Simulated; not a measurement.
# NO on Pt (111)

One table from this session's results is given with a row withheld; the runs are named, their logs left out.

Computed with an electronic-structure code (DFT PBE+D3(BJ), scalar-relativistic, plane waves, PAW, unless a step's input says otherwise).

### The starting structure

It takes space group Fm-3m (No. 225, cubic). The conventional cell has a = 3.929 Å, b = 3.929 Å, c = 3.929 Å, α = 90.00°, β = 90.00°, γ = 90.00°. Pt (site symmetry m-3m) has 12 Pt at 2.78 Å as nearest neighbours.

Coordinates:

```
Pt
1.0
     0.00000    1.96430    1.96430
     1.96430    0.00000    1.96430
     1.96430    1.96430    0.00000
Pt
1
Direct
  0.00000 0.00000 0.00000
```

This cell was relaxed beforehand with the same method: volume 15.16 Å³/atom, gap on the mesh none (metal).

A (111) slab, 6.8 Å thick as cut, with 17 Å of vacuum, in a 2×2 surface cell; its outer planes are Pt (top) and Pt (bottom).

The slab as cut. Layers, bottom to top:

```csv
plane,atoms per cell,height over the lowest (Å)
1,Pt4,0.00
2,Pt4,2.27
3,Pt4,4.54
4,Pt4,6.80
```

Set-up of the first run:

Planes are indexed in the bulk's conventional cell (Fm-3m (No. 225)), a = 3.929 Å, b = 3.929 Å, c = 3.929 Å, α = 90.00°, β = 90.00°, γ = 90.00°.

Input file input.yaml:

```yaml
crystal:
  lattice:
    - [5.5558884584, 0.0, 0.0]
    - [-2.7779442292, 4.8115405456, 0.0]
    - [0.0, 0.0, 23.8045458955]
  atoms:
    - { symbol: Pt, position: [0.3333333333, 0.1666666667, 0.3570746545] }
    - { symbol: Pt, position: [0.3333333333, 0.6666666667, 0.3570746545] }
    - { symbol: Pt, position: [0.8333333333, 0.1666666667, 0.3570746545] }
    - { symbol: Pt, position: [0.8333333333, 0.6666666667, 0.3570746545] }
    - { symbol: Pt, position: [0.6666666667, 0.3333333333, 0.4523582182] }
    - { symbol: Pt, position: [0.6666666667, 0.8333333333, 0.4523582182] }
    - { symbol: Pt, position: [0.1666666667, 0.3333333333, 0.4523582182] }
    - { symbol: Pt, position: [0.1666666667, 0.8333333333, 0.4523582182] }
    - { symbol: Pt, position: [0.0, 0.5, 0.5476417818] }
    - { symbol: Pt, position: [0.0, 0.0, 0.5476417818] }
    - { symbol: Pt, position: [0.5, 0.5, 0.5476417818] }
    - { symbol: Pt, position: [0.5, 0.0, 0.5476417818] }
    - { symbol: Pt, position: [0.3333333333, 0.6666666667, 0.6429253455] }
    - { symbol: Pt, position: [0.3333333333, 0.1666666667, 0.6429253455] }
    - { symbol: Pt, position: [0.8333333333, 0.6666666667, 0.6429253455] }
    - { symbol: Pt, position: [0.8333333333, 0.1666666667, 0.6429253455] }
basis:
  ecutwfc: 420
kpoints:
  mp_grid: { grid: [6, 6, 1] }
hamiltonian:
  xc: pbe
  dispersion: d3bj
scf:
  occupations: { method: gaussian, width: 0.1 }
output:
  forces: true
  eigenvalues: true
  write_density: true
  write_potential: true
  elf: true
  volumetric_format: npy
relax:
  adjacent_minimum: "off"
  f_tol: 0.03
  max_steps: 70
  constraints: [{ sites: [0, 1, 2, 3, 4, 5, 6, 7] }]
efield:
  axis: 3
  dipole_correction: true
```

Launch:

```sh
> dft run input.yaml --threads 4 --pin off --max-ram 10240MiB --backend cpu --events-out ev --progress --plain --runs-dir out
```

Steps of the session up to this table: Relaxing the clean slab; Start: NO, top (Pt); Start: NO, hollow (nearest Pt); NO put at a bridge (Pt-Pt) site; NO at the hollow (nearest Pt) site.

One table of the session follows, with a row left open; its other results are not shown here.


| start | E_ads (eV) | height (Å) | Δφ, top (eV) | Δ dipole (e·Å) |
| --- | --- | --- | --- | --- |
| top (Pt) at (0.33, 0.67) | ? | ? | ? | ? |
| hollow (nearest Pt) at (0.00, 0.00) | -1.76 | 1.31 | +0.10 | -0.016 |
| bridge (Pt-Pt) at (0.08, 0.17) | -1.93 | 1.28 | +0.26 | -0.041 |
| hollow (nearest Pt) at (0.17, 0.33) | -1.93 | 1.28 | +0.26 | -0.041 |

Estimate the missing values for top (Pt) at (0.33, 0.67).

The run gave: E_ads (eV): -1.03; height (Å): 1.82; Δφ, top (eV): -1.31; Δ dipole (e·Å): +0.189. In the column «E_ads (eV)» it is the highest.

To keep in mind: A start on a symmetric site keeps its symmetry, so an end may be a saddle point and not a minimum. Spin-orbit coupling is left out for Pt. The final runs have no spin polarisation, so no magnetic state was tried and one may lie lower. Warnings in the runs' records: xc potential rough in thin density.

Run times: 5 of the runs behind this (PBE+D3(BJ) relaxation; inputs of 16 to 18 atoms) took 51 s to 15 min of wall time each (median 2.9 min), on 4 threads of Arm Neoverse V2 or Intel Xeon Platinum 8488C (Sapphire Rapids). The hosts were shared, and the program was a development build.
